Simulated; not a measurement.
# ScAl3: scans of the energy surface, part 2 of 3

Aim: for ScAl3, break the symmetry and see whether a relaxation comes back.

DFT PBEsol, scalar-relativistic, plane waves, PAW.

### 5 Relaxation of the disturbed structure

input.yaml

```yaml
crystal:
  lattice:
    - [-4.0712986161, 0.0, 0.0]
    - [0.0, 4.0712986161, 4.0712986161]
    - [0.0, 4.0712986161, -4.0712986161]
  atoms:
    - { symbol: Sc, position: [0.0036676675, 0.0320976258, 0.023597465] }
    - { symbol: Sc, position: [-0.0036676675, 0.4679023742, 0.476402535] }
    - { symbol: Al, position: [0.4757354549, 0.2788767582, 0.7369219112] }
    - { symbol: Al, position: [0.5242645451, 0.7211232418, 0.2630780888] }
    - { symbol: Al, position: [0.0102495304, 0.5426483292, 0.0013761113] }
    - { symbol: Al, position: [-0.0102495304, -0.0426483292, 0.4986238887] }
    - { symbol: Al, position: [0.485614386, 0.2579426059, 0.1876521629] }
    - { symbol: Al, position: [0.514385614, 0.7420573941, 0.8123478371] }
basis:
  ecutwfc: 420
kpoints:
  mp_grid: { grid: [8, 6, 6] }
hamiltonian:
  xc: pbesol
scf:
  occupations: { method: gaussian, width: 0.15 }
output:
  forces: true
  stress: true
  eigenvalues: true
relax:
  adjacent_minimum: "off"
  f_tol: 0.01
  max_steps: 80
  cell: { stress_tol: 0.1 }
```

Launch:

```console
dft run input.yaml --threads 2 --pin off --max-ram 5120MiB --backend cpu --events-out ev --progress --plain --runs-dir out
```

What it wrote:

```text
Warning: RAYON_NUM_THREADS=2 ignored (pool sized by the plan → 2); use --threads N
Engine: dft, x86_64-unknown-linux-gnu
Pseudopotentials: kind: paw
Pseudopotential: Sc, paw, valence charge 11, recommended cutoff 420 eV (normal), Sc.paw
Pseudopotential: Al, paw, valence charge 3, recommended cutoff 420 eV (normal), Al.paw
Functional definition: PBEsol
  exchange = pbesol_x
  correlation = pbesol_c
Crystal: 8 atoms, lattice volume = 134.967 Å³
Basis set: ecut = 420 eV, 2665 PW (Γ), exchange–correlation on 60×80×80 points (8 copies of the dense FFT grid, shifted against one another)
Bands: 28, of which v1, the nominal top of the filled ones, is band 20 counted from 1 (19 counted from 0)
Symmetry: 1 space group operations
Space group: P1 (ITA 1), of the structure as read, at distance tolerance 5.1e-5 Å
k-points: 148 of 288 (time reversal used)
Non-local potential: Sc, projectors of the file, l = 0: 3, l = 1: 2, l = 2: 3, l = 3: 1
Non-local potential: Al, projectors of the file, l = 0: 2, l = 1: 2, l = 2: 1
PAW form: soft (Blöchl's): semilocal exchange-correlation on the pseudo side does not see the compensation charge
PAW frozen core: Sc, regenerated for the run's functional, and the local potential with it (the file was generated under x = pbe(κ = 0.804, μ = 0.2195149727645171), c = pbe(β = 0.06672455060314922))
PAW frozen core: Al, regenerated for the run's functional, and the local potential with it (the file was generated under x = pbe(κ = 0.804, μ = 0.2195149727645171), c = pbe(β = 0.06672455060314922))
PAW one-centre angular grid: Sc, 590 points (default); XC on 64 Gauss nodes
PAW one-centre angular grid: Al, 110 points (default); XC on 64 Gauss nodes
Initial density: superposition of atomic densities (neutral atoms: chi_scale 0, normalization atom), corrected by the library's trained network
Initial wavefunctions: pseudopotential atomic-orbital guess
Functional: x = pbesol(κ = 0.804, μ = 0.12345679012345678), c = pbesol(β = 0.046)
SCF iter   1: F=—  HF=-7372.228781 eV  |F-HF|=—  |Δ(HF+E_count)|=         —  Δρ=2.82e-3  dr2=1.55e-2  ethr=1.77e-3  ⟨swp⟩=6.3  Hψ=20980  notcnv=0
preconditioner: auto → Kerker (q_TF=auto, 2.228 Å⁻¹)  [metal: Δε(μ)=0.008 eV  Ē_g=5.541 eV  σ=0.150 eV  W_gap=0.03  n_scr=30 (ndim 8)  ℏωp=15.7 eV  f_vac=0.000  D(μ)=3.09/eV (n_scr^D=18)]
SCF iter   2: F=—  HF=-7372.226491 eV  |F-HF|=—  |Δ(HF+E_count)|=   2.29e-3  Δρ=1.59e-3  dr2=5.01e-3  ethr=3.87e-5  ⟨swp⟩=1.1  Hψ=5353  notcnv=0
SCF iter   3: F=—  HF=-7372.225358 eV  |F-HF|=—  |Δ(HF+E_count)|=   1.13e-3  Δρ=2.44e-4  dr2=2.16e-4  ethr=1.25e-5  ⟨swp⟩=2.8  Hψ=6685  notcnv=0
SCF iter   4: F=—  HF=-7372.225315 eV  |F-HF|=—  |Δ(HF+E_count)|=   4.38e-5  Δρ=5.58e-5  dr2=4.49e-6  ethr=5.39e-7  ⟨swp⟩=2.0  Hψ=5156  notcnv=0
SCF iter   5: F=—  HF=-7372.225298 eV  |F-HF|=—  |Δ(HF+E_count)|=   1.65e-5  Δρ=1.83e-5  dr2=4.57e-7  ethr=1.12e-8  ⟨swp⟩=2.8  Hψ=6998  notcnv=0
SCF iter   6: F=-7372.225298 eV  HF=-7372.225298 eV  |F-HF|=8.21e-9  |Δ(HF+E_count)|=   8.06e-8  Δρ=3.07e-6  dr2=1.59e-8  ethr=2.50e-10  ⟨swp⟩=8.6  Hψ=17186  notcnv=0
SCF 1 converged in 6 iterations: F = -7372.225298 eV  dr2 = 1.59e-8
relax step   1: F+E_penalty+E_count = -7372.22529795 eV  Δ(F+E_penalty+E_count) = +0.000e0 eV  max|allowed force component| = 2.005e0 eV/Å  Δτ_max = 0.0000 Å  P = +4.570 GPa  Ω = 134.967 Å³  (6 SCF iters, dr2 threshold 1.00e-7 eV, accepted)
Crystal: 8 atoms, lattice volume = 134.280 Å³
Basis set: ecut = 420 eV, 2643 PW (Γ), exchange–correlation on 60×80×80 points (8 copies of the dense FFT grid, shifted against one another)
Initial density: handed on by an earlier stage of this run
Initial wavefunctions: those handed on with the density
iter 1 solved again at ethr=1.85e-3 eV; its pass at ethr=3.10e-3 eV (dr2=7.40e-1 eV) is discarded
SCF iter   1: F=—  HF=-7373.703074 eV  |F-HF|=—  |Δ(HF+E_count)|=         —  Δρ=1.15e-2  dr2=7.46e-1  ethr=1.85e-3  ⟨swp⟩=1.0  Hψ=25076  notcnv=0
preconditioner: auto → Kerker (q_TF=auto, 2.230 Å⁻¹)  [metal: Δε(μ)=0.022 eV  Ē_g=5.621 eV  σ=0.150 eV  W_gap=0.08  n_scr=30 (ndim 8)  ℏωp=15.7 eV  f_vac=0.000  D(μ)=2.62/eV (n_scr^D=10)]
SCF iter   2: F=—  HF=-7373.596036 eV  |F-HF|=—  |Δ(HF+E_count)|=   1.07e-1  Δρ=7.00e-3  dr2=2.96e-1  ethr=1.85e-3  ⟨swp⟩=1.0  Hψ=4144  notcnv=0
SCF iter   3: F=—  HF=-7373.527257 eV  |F-HF|=—  |Δ(HF+E_count)|=   6.88e-2  Δρ=6.64e-4  dr2=6.23e-4  ethr=7.41e-4  ⟨swp⟩=2.0  Hψ=6187  notcnv=0  defer=1
SCF iter   4: F=—  HF=-7373.527251 eV  |F-HF|=—  |Δ(HF+E_count)|=   6.34e-6  Δρ=1.71e-4  dr2=3.86e-5  ethr=1.56e-6  ⟨swp⟩=2.0  Hψ=6044  notcnv=0  defer=1
SCF iter   5: F=—  HF=-7373.527243 eV  |F-HF|=—  |Δ(HF+E_count)|=   8.03e-6  Δρ=4.69e-5  dr2=2.78e-6  ethr=9.64e-8  ⟨swp⟩=2.0  Hψ=6346  notcnv=0  defer=1
SCF iter   6: F=-7373.527242 eV  HF=-7373.527242 eV  |F-HF|=4.55e-8  |Δ(HF+E_count)|=   6.86e-7  Δρ=7.21e-6  dr2=7.71e-8  ethr=2.00e-9  ⟨swp⟩=7.6  Hψ=19228  notcnv=0
SCF 2 converged in 6 iterations: F = -7373.527242 eV  dr2 = 7.71e-8
relax step   2: F+E_penalty+E_count = -7373.52724178 eV  Δ(F+E_penalty+E_count) = -1.302e0 eV  max|allowed force component| = 8.030e-1 eV/Å  Δτ_max = 0.1946 Å  P = +1.346 GPa  Ω = 134.280 Å³  energy of the carried Pulay correction = +1.890e-4 eV  (6 SCF iters, dr2 threshold 8.00e-7 eV, accepted)
Crystal: 8 atoms, lattice volume = 135.008 Å³
iter 1 solved again at ethr=5.51e-4 eV; its pass at ethr=3.10e-3 eV (dr2=2.21e-1 eV) is discarded
SCF iter   1: F=—  HF=-7373.865650 eV  |F-HF|=—  |Δ(HF+E_count)|=         —  Δρ=6.72e-3  dr2=2.23e-1  ethr=5.51e-4  ⟨swp⟩=1.0  Hψ=24268  notcnv=0
preconditioner: auto → Kerker (q_TF=auto, 2.228 Å⁻¹)  [metal: Δε(μ)=0.010 eV  Ē_g=5.617 eV  σ=0.150 eV  W_gap=0.04  n_scr=30 (ndim 8)  ℏωp=15.7 eV  f_vac=0.000  D(μ)=2.64/eV (n_scr^D=10)]
SCF iter   2: F=—  HF=-7373.836105 eV  |F-HF|=—  |Δ(HF+E_count)|=   2.95e-2  Δρ=4.00e-3  dr2=8.31e-2  ethr=5.51e-4  ⟨swp⟩=1.0  Hψ=4144  notcnv=0
SCF iter   3: F=—  HF=-7373.818213 eV  |F-HF|=—  |Δ(HF+E_count)|=   1.79e-2  Δρ=3.95e-4  dr2=4.05e-4  ethr=2.08e-4  ⟨swp⟩=2.0  Hψ=5355  notcnv=0
SCF iter   4: F=—  HF=-7373.818124 eV  |F-HF|=—  |Δ(HF+E_count)|=   8.90e-5  Δρ=9.23e-5  dr2=1.33e-5  ethr=1.01e-6  ⟨swp⟩=2.2  Hψ=5801  notcnv=0
SCF iter   5: F=—  HF=-7373.818121 eV  |F-HF|=—  |Δ(HF+E_count)|=   2.40e-6  Δρ=2.73e-5  dr2=8.44e-7  ethr=3.31e-8  ⟨swp⟩=2.2  Hψ=6768  notcnv=0
SCF iter   6: F=-7373.818121 eV  HF=-7373.818121 eV  |F-HF|=1.86e-8  |Δ(HF+E_count)|=   1.94e-7  Δρ=4.72e-6  dr2=3.11e-8  ethr=2.00e-9  ⟨swp⟩=6.4  Hψ=17635  notcnv=0
SCF 3 converged in 6 iterations: F = -7373.818121 eV  dr2 = 3.11e-8
relax step   3: F+E_penalty+E_count = -7373.81812125 eV  Δ(F+E_penalty+E_count) = -2.909e-1 eV  max|allowed force component| = 2.350e-2 eV/Å  Δτ_max = 0.1787 Å  P = -0.014 GPa  Ω = 135.008 Å³  energy of the carried Pulay correction = -1.108e-5 eV  (6 SCF iters, dr2 threshold 8.00e-7 eV, accepted)
Crystal: 8 atoms, lattice volume = 134.986 Å³
iter 1 solved again at ethr=5.69e-7 eV; its pass at ethr=3.10e-3 eV (dr2=2.28e-4 eV) is discarded
SCF iter   1: F=—  HF=-7373.819222 eV  |F-HF|=—  |Δ(HF+E_count)|=         —  Δρ=3.02e-4  dr2=2.62e-4  ethr=5.69e-7  ⟨swp⟩=2.4  Hψ=21307  notcnv=0
preconditioner: auto → Kerker (q_TF=auto, 2.228 Å⁻¹)  [metal: Δε(μ)=0.032 eV  Ē_g=5.620 eV  σ=0.150 eV  W_gap=0.12  n_scr=30 (ndim 8)  ℏωp=15.7 eV  f_vac=0.000  D(μ)=2.72/eV (n_scr^D=18)]
SCF iter   2: F=—  HF=-7373.819123 eV  |F-HF|=—  |Δ(HF+E_count)|=   9.87e-5  Δρ=1.78e-4  dr2=9.76e-5  ethr=5.69e-7  ⟨swp⟩=1.0  Hψ=4144  notcnv=0
SCF iter   3: F=—  HF=-7373.819096 eV  |F-HF|=—  |Δ(HF+E_count)|=   2.75e-5  Δρ=2.01e-5  dr2=1.07e-6  ethr=2.44e-7  ⟨swp⟩=2.0  Hψ=5454  notcnv=0
iter 4 did not close the SCF: its close was put off for the readings that it lacked (scf_convergence_deferred on its scf_iter line)
SCF iter   4: F=-7373.819095 eV  HF=-7373.819095 eV  |F-HF|=1.67e-8  |Δ(HF+E_count)|=   4.30e-7  Δρ=4.99e-6  dr2=3.40e-8  ethr=2.67e-9  ⟨swp⟩=2.0  Hψ=5816  notcnv=0
iter 5 did not close the SCF: its close was put off for the readings that it lacked (scf_convergence_deferred on its scf_iter line)
SCF iter   5: F=-7373.819095 eV  HF=-7373.819095 eV  |F-HF|=1.50e-9  |Δ(HF+E_count)|=   6.11e-9  Δρ=1.43e-6  dr2=2.71e-9  ethr=8.50e-11  ⟨swp⟩=2.0  Hψ=6874  notcnv=0
SCF iter   6: F=-7373.819095 eV  HF=-7373.819095 eV  |F-HF|=5.00e-11  |Δ(HF+E_count)|=  6.45e-10  Δρ=2.21e-7  dr2=8.97e-11  ethr=6.77e-12  ⟨swp⟩=1.4  Hψ=11939  notcnv=0
SCF 4 converged in 6 iterations: F = -7373.819095 eV  dr2 = 8.97e-11
relax step   4: F+E_penalty+E_count = -7373.81909513 eV  Δ(F+E_penalty+E_count) = -9.739e-4 eV  max|allowed force component| = 9.184e-4 eV/Å  Δτ_max = 0.0054 Å  P = +0.005 GPa  Ω = 134.986 Å³  energy of the carried Pulay correction = -5.023e-6 eV  (6 SCF iters, dr2 threshold 3.46e-7 eV, accepted)
Initial wavefunctions: pseudopotential atomic-orbital guess (no wavefunctions were taken with the density)
iter 1 solved again at ethr=1.66e-7 eV; its pass at ethr=3.10e-3 eV (dr2=6.62e-5 eV) is discarded
SCF iter   1: F=—  HF=-7373.819158 eV  |F-HF|=—  |Δ(HF+E_count)|=         —  Δρ=3.29e-6  dr2=8.84e-9  ethr=1.66e-7  ⟨swp⟩=2.9  Hψ=30002  notcnv=0
eigensolver tolerance schedule: the retry pair's looser diagonalisation over-reported the residual by 7484.94 of it (diagonalisation noise at 0.67 of the residual, at the tolerance the schedule requests for it); recorded, not acted on — ethr = c·dr2/N_el stays at c = 1.0e-1
preconditioner: auto → Kerker (q_TF=auto, 2.228 Å⁻¹)  [metal: Δε(μ)=0.035 eV  Ē_g=5.620 eV  σ=0.150 eV  W_gap=0.13  n_scr=30 (ndim 8)  ℏωp=15.7 eV  f_vac=0.000  D(μ)=2.72/eV (n_scr^D=18)]
SCF iter   2: F=—  HF=-7373.819102 eV  |F-HF|=—  |Δ(HF+E_count)|=   5.57e-5  Δρ=1.44e-6  dr2=1.91e-9  ethr=2.21e-11  ⟨swp⟩=3.3  Hψ=8397  notcnv=0
SCF iter   3: F=—  HF=-7373.819102 eV  |F-HF|=—  |Δ(HF+E_count)|=  1.27e-11  Δρ=9.85e-7  dr2=7.86e-10  ethr=4.76e-12  ⟨swp⟩=1.0  Hψ=4148  notcnv=0
iter 4 did not close the SCF: its close was put off for the readings that it lacked (scf_convergence_deferred on its scf_iter line)
SCF iter   4: F=-7373.819102 eV  HF=-7373.819102 eV  |F-HF|=9.09e-12  |Δ(HF+E_count)|=  6.55e-11  Δρ=1.36e-7  dr2=2.02e-11  ethr=1.96e-12  ⟨swp⟩=2.0  Hψ=5031  notcnv=0
iter 5 did not close the SCF: its close was put off for the readings that it lacked (scf_convergence_deferred on its scf_iter line)
SCF iter   5: F=-7373.819102 eV  HF=-7373.819102 eV  |F-HF|=0.00e0  |Δ(HF+E_count)|=  1.82e-12  Δρ=3.00e-8  dr2=1.62e-12  ethr=1.00e-12  ⟨swp⟩=1.0  Hψ=4144  notcnv=0
iter 6 did not close the SCF: its close was put off for the readings that it lacked (scf_convergence_deferred on its scf_iter line)
SCF iter   6: F=-7373.819102 eV  HF=-7373.819102 eV  |F-HF|=9.09e-13  |Δ(HF+E_count)|=  9.09e-13  Δρ=1.32e-8  dr2=2.99e-13  ethr=1.00e-12  ⟨swp⟩=1.0  Hψ=4144  notcnv=0
iter 7 did not close the SCF: its close was put off for the readings that it lacked (scf_convergence_deferred on its scf_iter line)
SCF iter   7: F=-7373.819102 eV  HF=-7373.819102 eV  |F-HF|=9.09e-13  |Δ(HF+E_count)|=  9.09e-13  Δρ=6.24e-9  dr2=6.20e-14  ethr=1.00e-12  ⟨swp⟩=1.0  Hψ=4144  notcnv=0
SCF iter   8: F=-7373.819102 eV  HF=-7373.819102 eV  |F-HF|=0.00e0  |Δ(HF+E_count)|=    0.00e0  Δρ=3.08e-9  dr2=1.49e-14  ethr=1.00e-12  ⟨swp⟩=1.0  Hψ=8892  notcnv=0
SCF 5 converged in 8 iterations: F = -7373.819102 eV  dr2 = 1.49e-14
relax step   5: F+E_penalty+E_count = -7373.81910229 eV  Δ(F+E_penalty+E_count) = -7.163e-6 eV  max|allowed force component| = 9.184e-4 eV/Å  Δτ_max = 0.0000 Å  P = +0.012 GPa  Ω = 134.986 Å³  stress off target by 9.45e-2 GPa  SCF on the basis re-selected at this cell (its energy is not comparable with the rows above)  (8 SCF iters)
basis re-selected at this cell: Δ(F+E_penalty+E_count) = -7.163e-6 eV, ΔP = +0.007 GPa vs the last step (what re-selecting the basis moved, of the pressure what is left beyond the Pulay correction that the steps carried, after the strain that the cell walked since its last selection, with what the two solves' SCF thresholds leave and, on support functions, any second-order correction that the steps lacked; it is no measure of the basis error at this ecutwfc). This SCF's stress stands 9.45e-2 GPa from its target on what of the cell is left free (relax.cell.stress_tol is 1.00e-1 GPa) and its largest allowed force component is 9.18e-4 eV/Å (relax.f_tol is 1.00e-2 eV/Å): within both
SCF converged after 8 iterations
Free energy (F): -7373.819102 eV
Harris-Foulkes:  -7373.819102 eV  (|F-HF|=0.00e0)
Internal energy: -7373.788507 eV  (E = F + TS)
E sigma→0 (E₀):  -7373.803805 eV
Entropy (-TS):   -0.030595 eV (-3.824 meV/atom)
Fermi energy:    9.341917 eV
--- Per-component energies (eV) ---
  E_band       = -245.191135
  E_kinetic    = 667.931352
  E_local      = -2005.814496  (includes V_loc(G=0)·N_el)
  E_nonlocal   = 232.524014
  E_hartree    = 776.916174
  E_xc         = -446.823622
  E_vxc        = -437.043282  (∫ρ·V_xc dr)
  E_paw        = -4594.589917  (= ΣΔE_a)
  E_vpaw       = -256.621070  (= ΣTr[D̂ρ^β])
  E_aug_tail   = 0.000003  (compensation charges beyond the density's cutoff)
  E_ewald      = -2004.304900
  E_core_change = 0.372884  (= ΣΔE_core)
  E_smearing   = -0.030595  (= −TS)
  E_closure    = 0.000000  (closes the sum)
  Σ components = -7373.819102   (vs F -7373.819102, Δ=0.00e0)
--- Forces (eV/Å), atoms counted from 1 ---
  atom   1  Sc    -0.00025144    -0.00008231    -0.00020892
  atom   2  Sc     0.00009068    -0.00025020     0.00091841
  atom   3  Al    -0.00014418    -0.00015186    -0.00045700
  atom   4  Al     0.00027650     0.00037162     0.00001648
  atom   5  Al     0.00007339     0.00036847    -0.00061877
  atom   6  Al     0.00015646    -0.00038931     0.00042758
  atom   7  Al    -0.00035311     0.00020278    -0.00073996
  atom   8  Al     0.00015170    -0.00006919     0.00066219
  max |Σ_I F_I| component: 3.89e-9 eV/Å
--- Stress (GPa, compression-positive) ---
       -0.059643       0.000626      -0.003653
        0.000626       0.002137      -0.003897
       -0.003653      -0.003897       0.094203
  P = ⅓ Tr σ = 0.0122 GPa (0.122 kbar)
--- Band table (eV; the first three rows and the last of 148) ---
  k-point 0: bands = ["-39.3995", "-39.3967", "-18.2339", "-18.2337", "-18.2064", "-18.2035", "-18.2031", "-18.2010", "-0.7726", "2.5224", "3.6741", "3.6757", "4.9160", "6.6489", "6.6803", "7.4674", "7.5042", "7.5127", "8.7447", "8.7465", "10.4903", "10.5226", "10.6056", "10.6077", "10.6170", "10.6587", "11.4035", "11.8454"]
  k-point 1: bands = ["-39.3993", "-39.3969", "-18.2321", "-18.2318", "-18.2061", "-18.2058", "-18.2053", "-18.2013", "-0.6433", "2.0335", "3.7406", "3.7708", "5.5892", "6.0054", "6.2987", "7.4855", "7.5289", "8.3056", "8.4838", "8.8328", "10.4131", "10.4419", "10.5121", "10.7705", "10.9463", "11.1142", "11.1507", "11.5920"]
  k-point 2: bands = ["-39.3988", "-39.3974", "-18.2271", "-18.2262", "-18.2119", "-18.2109", "-18.2051", "-18.2023", "-0.2615", "1.1572", "4.0586", "4.1018", "5.1926", "5.5107", "6.7886", "7.5637", "7.7448", "8.0663", "9.0878", "9.4313", "9.7894", "9.8896", "9.9692", "11.1169", "11.2311", "11.4842", "11.8926", "12.1815"]
  k-point 147: bands = ["-39.3968", "-39.3968", "-18.2360", "-18.2360", "-18.2341", "-18.2339", "-18.1982", "-18.1978", "2.5108", "2.5132", "3.6566", "3.6588", "3.6617", "3.6654", "4.9154", "4.9154", "8.7580", "8.7630", "8.7682", "8.7715", "10.5159", "10.5215", "10.6904", "10.6977", "11.3894", "11.3919", "11.8269", "11.8305"]
--- Relaxed structure (4 steps of the walk, 4 accepted, 1 SCFs on fresh bases) ---
  F+E_penalty+E_count = -7373.81910229 eV   max|allowed force component| = 9.184e-4 eV/Å   (the final SCF, on the basis selected at the relaxed cell)
  cell:  # Å, volume = 134.9857 Å³
    - [-4.07945203433924, 1.7749311477154493e-5, -0.00010275064691629093]
    - [8.500133543913644e-5, 4.068853639795946, 4.066393520039532]
    - [-0.00012049995839344541, 4.068614970558188, -4.066154850801774]
  atoms:
    - { symbol: Sc, position: [-6.679346039928828e-6, 7.89819468975685e-6, 1.6911396629202393e-6] }
    - { symbol: Sc, position: [1.7815923564391021e-6, 0.49998937085238576, 0.5000088729288806] }
    - { symbol: Al, position: [0.49999372594077374, 0.2500048044169807, 0.7499898285298685] }
    - { symbol: Al, position: [0.5000104102853026, 0.7499952617593179, 0.25000121855144575] }
    - { symbol: Al, position: [2.4675260106942814e-6, 0.500007519359618, -1.1557100185077829e-5] }
    - { symbol: Al, position: [6.451836252564466e-6, -5.937642295367196e-6, 0.5000134231468183] }
    - { symbol: Al, position: [0.49998590217958905, 0.2500148908110004, 0.2499760610174879] }
    - { symbol: Al, position: [0.5000059399857547, 0.7499861922483027, 0.7500204617860206] }
```

It took 47 s on 2 threads of AMD EPYC 9R45 (Zen 5), shared host; peak memory 0.79 GiB.

Relaxation path:

```
step  energy from step 1 (eV/cell)  largest force component (eV/Å)  pressure (GPa)  volume (Å³)
   1                        0.0000                          2.0047            4.57       134.97
   2                       -1.3019                          0.8030            1.35       134.28
   3                       -1.5928                          0.0235           -0.01       135.01
   4                       -1.5938                          0.0009            0.00       134.99
   5                       -1.5938                          0.0009            0.01       134.99
```

Step 1 is the start. Step 5 repeats the geometry before it on a plane-wave basis chosen anew for that cell, so its energy need not be comparable with the rows above.

|  | before | after | change |
| --- | --- | --- | --- |
| a (Å) | 4.071 | 4.079 | +0.2 % |
| b (Å) | 5.758 | 5.752 | -0.1 % |
| c (Å) | 5.758 | 5.752 | -0.1 % |
| α (°) | 90.00 | 89.97 | 0.0 % |
| volume (Å³/atom) | 16.87 | 16.87 | 0.0 % |
| shortest distance (Å) | 2.536 | 2.876 | +13.4 % |
| space group (0.01 Å) | P1 | P4/mmm | changed |

(Continued in part 3 of 3.)
